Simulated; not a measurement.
# Cu: convergence with the PAW cutoff

How much do the results for Cu depend on the PAW cutoff?

Program: an electronic-structure code. Level of theory: DFT, PBE, PAW with the program's default frozen-core files, scalar-relativistic. These are calculated values, not measurements.

## Step 1: Starting point

The structure is cubic, space group Fm-3m (No. 225). The conventional cell has a = 3.615 Å, b = 3.615 Å, c = 3.615 Å, α = 90.00°, β = 90.00°, γ = 90.00°. Cu (site symmetry m-3m) has 12 Cu at 2.56 Å as nearest neighbours.

As a file:

```xyz
1
Lattice="0.0000 1.8075 1.8075 1.8075 0.0000 1.8075 1.8075 1.8075 0.0000" Properties=species:S:1:pos:R:3 pbc="T T T"
Cu    0.0000    0.0000    0.0000
```

The geometry is a database entry used as it stands. It may stem from high pressure or temperature, or be incomplete, so it serves as a test cell.

## Step 2: With PAW files, cutoff 150 eV

The input, input.yaml:

```yaml
crystal:
  lattice:
    - [0.0, 1.8075, 1.8075]
    - [1.8075, 0.0, 1.8075]
    - [1.8075, 1.8075, 0.0]
  atoms:
    - { symbol: Cu, position: [0.0, 0.0, 0.0] }
kpoints:
  mp_grid: { grid: [17, 17, 17] }
scf:
  occupations: { method: fermi_dirac, width: 0.03 }
hamiltonian:
  xc: pbe
  pseudopotentials: { kind: paw }
output:
  forces: true
  stress: true
  eigenvalues: true
  efg: { contact_densities: true }
basis:
  ecutwfc: 150
```

What it wrote:

```text
Warning: basis.ecutwfc = 150 eV is below the records' recommended 420 eV, and the density's cutoff is lower with it unless basis.ecutrho_ratio is high enough to keep the records' density cutoff: compare with a run at a higher cutoff
Engine: dft
Pseudopotentials: kind: paw
Pseudopotential: Cu, paw, valence charge 19, recommended cutoff 420 eV (normal)
Functional definition: PBE
  parameter kappa = 0.804
  parameter beta = 0.06672455060314922
  exchange = pbe_x(kappa = kappa, mu = beta*pi^2/3)
  correlation = pbe_c(beta = beta)
Crystal: 1 atoms, lattice volume = 11.810 Å³
Basis set: ecut = 150 eV, 59 PW (Γ), exchange–correlation on 24×24×24 points (8 copies of the dense FFT grid, shifted against one another)
Bands: 14, of which v1, the nominal top of the filled ones, is band 10 counted from 1 (9 counted from 0)
Symmetry: 48 space group operations
Space group: Fm-3m (ITA 225), of the structure as read, at distance tolerance 2.3e-5 Å
k-points: 165 of 4913
Non-local potential: Cu, projectors of the file, l = 0: 3, l = 1: 2, l = 2: 3, l = 3: 1
PAW form: soft (Blöchl's): semilocal exchange-correlation on the pseudo side does not see the compensation charge
PAW one-centre angular grid: Cu, 590 points (default); XC on 64 Gauss nodes
Initial density: superposition of atomic densities (neutral atoms: chi_scale 0, normalization atom), corrected by the library's trained network
Initial wavefunctions: pseudopotential atomic-orbital guess
Functional: x = pbe(κ = 0.804, μ = 0.2195149727645171), c = pbe(β = 0.06672455060314922)
SCF iter   1: F=—  HF=-6561.092576 eV  |F-HF|=—  |Δ(HF+E_count)|=         —  Δρ=8.59e-1  dr2=3.78e1  ethr=1.77e-3  ⟨swp⟩=1.2  Hψ=8274  notcnv=0
preconditioner: auto → LDOS  [metal: Δε(μ)=0.033 eV  Ē_g=16.852 eV  σ=0.030 eV  W_gap=0.27  n_scr=0 (ndim 8)  ℏωp=35.8 eV  f_vac=0.048  D(μ)=0.75/eV (n_scr^D=8)  β→1.0]
SCF iter   2: F=—  HF=-6558.335689 eV  |F-HF|=—  |Δ(HF+E_count)|=    2.76e0  Δρ=7.84e-1  dr2=3.61e1  ethr=1.77e-3  ⟨swp⟩=3.7  Hψ=8487  notcnv=0  defer=50
preconditioner: auto → none  [insulator: Δε(μ)=0.131 eV  Ē_g=38.491 eV  σ=0.030 eV  W_gap=0.78  n_scr=0 (ndim 8)  ℏωp=35.8 eV  f_vac=0.013  D(μ)=0.21/eV (n_scr^D=0)  ε∞_Penn≈1.9  β→0.5]
SCF iter   3: F=—  HF=-6536.289626 eV  |F-HF|=—  |Δ(HF+E_count)|=    2.20e1  Δρ=2.54e-1  dr2=4.74e0  ethr=1.77e-3  ⟨swp⟩=2.9  Hψ=6504  notcnv=0  defer=61
SCF iter   4: F=—  HF=-6536.483504 eV  |F-HF|=—  |Δ(HF+E_count)|=   1.94e-1  Δρ=1.87e-1  dr2=1.84e0  ethr=1.77e-3  ⟨swp⟩=2.2  Hψ=5848  notcnv=0  defer=62
SCF iter   5: F=—  HF=-6535.483096 eV  |F-HF|=—  |Δ(HF+E_count)|=    1.00e0  Δρ=1.39e-1  dr2=1.19e0  ethr=1.77e-3  ⟨swp⟩=2.7  Hψ=5072  notcnv=0  defer=59
SCF iter   6: F=—  HF=-6534.843500 eV  |F-HF|=—  |Δ(HF+E_count)|=   6.40e-1  Δρ=5.92e-2  dr2=2.33e-1  ethr=1.77e-3  ⟨swp⟩=2.5  Hψ=4639  notcnv=0  defer=59
SCF iter   7: F=—  HF=-6534.728742 eV  |F-HF|=—  |Δ(HF+E_count)|=   1.15e-1  Δρ=8.24e-3  dr2=4.48e-3  ethr=1.23e-3  ⟨swp⟩=1.6  Hψ=3737  notcnv=0  defer=58
SCF iter   8: F=—  HF=-6534.726495 eV  |F-HF|=—  |Δ(HF+E_count)|=   2.25e-3  Δρ=5.75e-4  dr2=2.24e-5  ethr=2.36e-5  ⟨swp⟩=1.8  Hψ=3411  notcnv=0  defer=58
SCF iter   9: F=—  HF=-6534.725896 eV  |F-HF|=—  |Δ(HF+E_count)|=   6.00e-4  Δρ=2.10e-5  dr2=3.67e-8  ethr=5.26e-10  ⟨swp⟩=3.7  Hψ=9693  notcnv=0
SCF iter  10: F=-6534.725896 eV  HF=-6534.725896 eV  |F-HF|=1.79e-8  |Δ(HF+E_count)|=   2.33e-8  Δρ=1.84e-5  dr2=2.21e-8  ethr=1.93e-10  ⟨swp⟩=1.4  Hψ=5418  notcnv=0
SCF 1 converged in 10 iterations: F = -6534.725896 eV  dr2 = 2.21e-8
SCF converged after 10 iterations
Free energy (F): -6534.725896 eV
Harris-Foulkes:  -6534.725896 eV  (|F-HF|=1.79e-8)
Internal energy: -6534.725180 eV  (E = F + TS)
E sigma→0 (E₀):  -6534.725538 eV
Entropy (-TS):   -0.000715 eV (-0.715 meV/atom)
Fermi energy:    16.077173 eV
--- Per-component energies (eV) ---
  E_band       = -522.555390
  E_kinetic    = 396.360024
  E_local      = -3970.361015  (includes V_loc(G=0)·N_el)
  E_nonlocal   = 522.205760
  E_hartree    = 1710.691777
  E_xc         = -97.558497
  E_vxc        = -125.862890  (∫ρ·V_xc dr)
  E_paw        = -1799.130076  (= ΣΔE_a)
  E_vpaw       = -765.813784  (= ΣTr[D̂ρ^β])
  E_aug_tail   = -0.479457  (compensation charges beyond the density's cutoff)
  E_ewald      = -3296.453696
  E_smearing   = -0.000715  (= −TS)
  E_closure    = -0.000000  (closes the sum)
  Σ components = -6534.725896   (vs F -6534.725896, Δ=0.00e0)
--- Forces (eV/Å), atoms counted from 1 ---
  atom   1  Cu     0.00000000     0.00000000    -0.00000000
  max |Σ_I F_I| component: 2.88e-32 eV/Å
--- Stress (GPa, compression-positive) ---
      175.108410      -0.000000       0.000000
       -0.000000     175.108410      -0.000000
        0.000000      -0.000000     175.108410
  P = ⅓ Tr σ = 175.1084 GPa (1751.084 kbar)
--- PAW observables at the nuclei: V_zz in 10²¹ V/m², potentials from the cell's mean, atoms counted from 1 ---
  atom   1  Cu V_zz =    +0.000000   η = 0.0000   by run symmetry: forbidden
            electrostatic potential = -3706.631503 V   contact ρ = none
--- Band table (eV; the first three rows and the last of 165) ---
  k-point 0: bands = ["-111.5375", "-67.8481", "-67.8481", "-67.8481", "3.0417", "3.0417", "3.0417", "4.3862", "4.3862", "7.5996", "40.7097", "42.6696", "42.6696", "42.6696"]
  k-point 1: bands = ["-111.4613", "-67.8164", "-67.8164", "-67.8032", "3.0620", "3.0686", "3.0686", "4.4080", "4.4080", "7.7183", "39.6903", "41.4829", "42.3137", "42.3137"]
  k-point 2: bands = ["-110.9460", "-67.7206", "-67.7206", "-66.9735", "3.1456", "3.1456", "4.0875", "4.4773", "4.4773", "8.1500", "36.7915", "41.1662", "41.6379", "41.6379"]
  k-point 164: bands = ["-106.1087", "-63.3853", "-62.7297", "-62.1231", "5.3966", "5.6732", "5.8164", "10.3091", "10.8340", "22.3361", "24.5756", "25.9014", "26.4631", "46.1934"]
```

It took 1.6 s on 1 thread, shared host.

Read from it: pressure 175.11 GPa; no gap.

## Step 3: With PAW files, cutoff 200 eV

input.yaml, as its differences from that of step 2:

```diff
@@ -20,2 +20,2 @@
 basis:
-  ecutwfc: 150
+  ecutwfc: 200
```

What it wrote:

```text
Warning: basis.ecutwfc = 200 eV is below the records' recommended 420 eV, and the density's cutoff is lower with it unless basis.ecutrho_ratio is high enough to keep the records' density cutoff: compare with a run at a higher cutoff
[... 8 set-up lines as earlier in the session ...]
Crystal: 1 atoms, lattice volume = 11.810 Å³
Basis set: ecut = 200 eV, 65 PW (Γ), exchange–correlation on 24×24×24 points (8 copies of the dense FFT grid, shifted against one another)
Bands: 14, of which v1, the nominal top of the filled ones, is band 10 counted from 1 (9 counted from 0)
[... 2 set-up lines as earlier in the session ...]
k-points: 165 of 4913
[... 6 set-up lines as earlier in the session ...]
SCF iter   1: F=—  HF=-6612.562771 eV  |F-HF|=—  |Δ(HF+E_count)|=         —  Δρ=2.31e-1  dr2=2.47e0  ethr=1.77e-3  ⟨swp⟩=3.1  Hψ=9930  notcnv=0
preconditioner: auto → none  [insulator: Δε(μ)=0.122 eV  Ē_g=17.080 eV  σ=0.030 eV  W_gap=0.71  n_scr=0 (ndim 8)  ℏωp=35.8 eV  f_vac=0.001  D(μ)=0.13/eV (n_scr^D=0)  ε∞_Penn≈5.4]
SCF iter   2: F=—  HF=-6610.119889 eV  |F-HF|=—  |Δ(HF+E_count)|=    2.44e0  Δρ=2.94e-2  dr2=4.27e-2  ethr=1.77e-3  ⟨swp⟩=2.0  Hψ=5887  notcnv=0  defer=53
SCF iter   3: F=—  HF=-6609.839781 eV  |F-HF|=—  |Δ(HF+E_count)|=   2.80e-1  Δρ=2.70e-2  dr2=4.51e-2  ethr=2.25e-4  ⟨swp⟩=2.0  Hψ=5568  notcnv=0  defer=57
SCF iter   4: F=—  HF=-6609.815003 eV  |F-HF|=—  |Δ(HF+E_count)|=   2.48e-2  Δρ=4.06e-3  dr2=1.41e-3  ethr=2.25e-4  ⟨swp⟩=2.2  Hψ=4135  notcnv=0  defer=57
SCF iter   5: F=—  HF=-6609.814956 eV  |F-HF|=—  |Δ(HF+E_count)|=   4.71e-5  Δρ=1.70e-3  dr2=2.02e-4  ethr=7.42e-6  ⟨swp⟩=2.1  Hψ=3356  notcnv=0  defer=57
SCF iter   6: F=—  HF=-6609.814908 eV  |F-HF|=—  |Δ(HF+E_count)|=   4.76e-5  Δρ=4.21e-4  dr2=1.24e-5  ethr=1.06e-6  ⟨swp⟩=1.3  Hψ=2460  notcnv=0  defer=57
SCF iter   7: F=—  HF=-6609.814813 eV  |F-HF|=—  |Δ(HF+E_count)|=   9.56e-5  Δρ=3.69e-5  dr2=9.92e-8  ethr=5.26e-10  ⟨swp⟩=3.4  Hψ=8487  notcnv=0
SCF iter   8: F=-6609.814813 eV  HF=-6609.814813 eV  |F-HF|=2.15e-10  |Δ(HF+E_count)|=   2.26e-8  Δρ=2.05e-6  dr2=2.99e-10  ethr=5.22e-10  ⟨swp⟩=2.0  Hψ=6839  notcnv=0
SCF 1 converged in 8 iterations: F = -6609.814813 eV  dr2 = 2.99e-10
SCF converged after 8 iterations
Free energy (F): -6609.814813 eV
Harris-Foulkes:  -6609.814813 eV  (|F-HF|=2.15e-10)
Internal energy: -6609.813638 eV  (E = F + TS)
E sigma→0 (E₀):  -6609.814225 eV
Entropy (-TS):   -0.001175 eV (-1.175 meV/atom)
Fermi energy:    15.793803 eV
--- Per-component energies (eV) ---
  E_band       = -404.164541
  E_kinetic    = 323.348844
  E_local      = -4100.347573  (includes V_loc(G=0)·N_el)
  E_nonlocal   = 481.976850
  E_hartree    = 1824.358417
  E_xc         = -89.162173
  E_vxc        = -114.982729  (∫ρ·V_xc dr)
  E_paw        = -1753.529913  (= ΣΔE_a)
  E_vpaw       = -642.870888  (= ΣTr[D̂ρ^β])
  E_aug_tail   = -0.004394  (compensation charges beyond the density's cutoff)
  E_ewald      = -3296.453696
  E_smearing   = -0.001175  (= −TS)
  E_closure    = -0.000000  (closes the sum)
  Σ components = -6609.814813   (vs F -6609.814813, Δ=0.00e0)
--- Forces (eV/Å), atoms counted from 1 ---
  atom   1  Cu    -0.00000000     0.00000000     0.00000000
  max |Σ_I F_I| component: 5.34e-32 eV/Å
--- Stress (GPa, compression-positive) ---
      -18.962781       0.000000       0.000000
       -0.000000     -18.962781       0.000000
       -0.000000       0.000000     -18.962781
  P = ⅓ Tr σ = -18.9628 GPa (-189.628 kbar)
--- PAW observables at the nuclei: V_zz in 10²¹ V/m², potentials from the cell's mean, atoms counted from 1 ---
  atom   1  Cu V_zz =    +0.000000   η = 0.0000   by run symmetry: forbidden
            electrostatic potential = -3745.514956 V   contact ρ = 147569.507585 e/Å³
--- Band table (eV; the first three rows and the last of 165) ---
  k-point 0: bands = ["-98.6600", "-55.8119", "-55.8119", "-55.8119", "7.5100", "12.5352", "12.5352", "12.5352", "12.6594", "12.6594", "39.5367", "42.4385", "42.4385", "42.4385"]
  k-point 1: bands = ["-98.6115", "-55.7967", "-55.7967", "-55.7772", "7.6315", "12.5272", "12.5614", "12.5614", "12.6691", "12.6691", "39.0808", "41.0521", "42.2351", "42.2351"]
  k-point 2: bands = ["-98.4643", "-55.7508", "-55.7508", "-55.6720", "7.9913", "12.5098", "12.5631", "12.5631", "12.7754", "12.7754", "36.8728", "40.2081", "41.7885", "41.7885"]
  k-point 164: bands = ["-99.1437", "-56.6437", "-56.5747", "-56.3991", "10.9107", "11.3958", "11.4566", "12.2272", "12.7363", "21.7343", "23.3231", "25.0932", "25.7457", "44.7073"]
```

Run time: 1.7 s. Hardware: 1 thread, shared host.

Read from it: pressure -18.96 GPa; no gap.

[end of part 1 of 2]
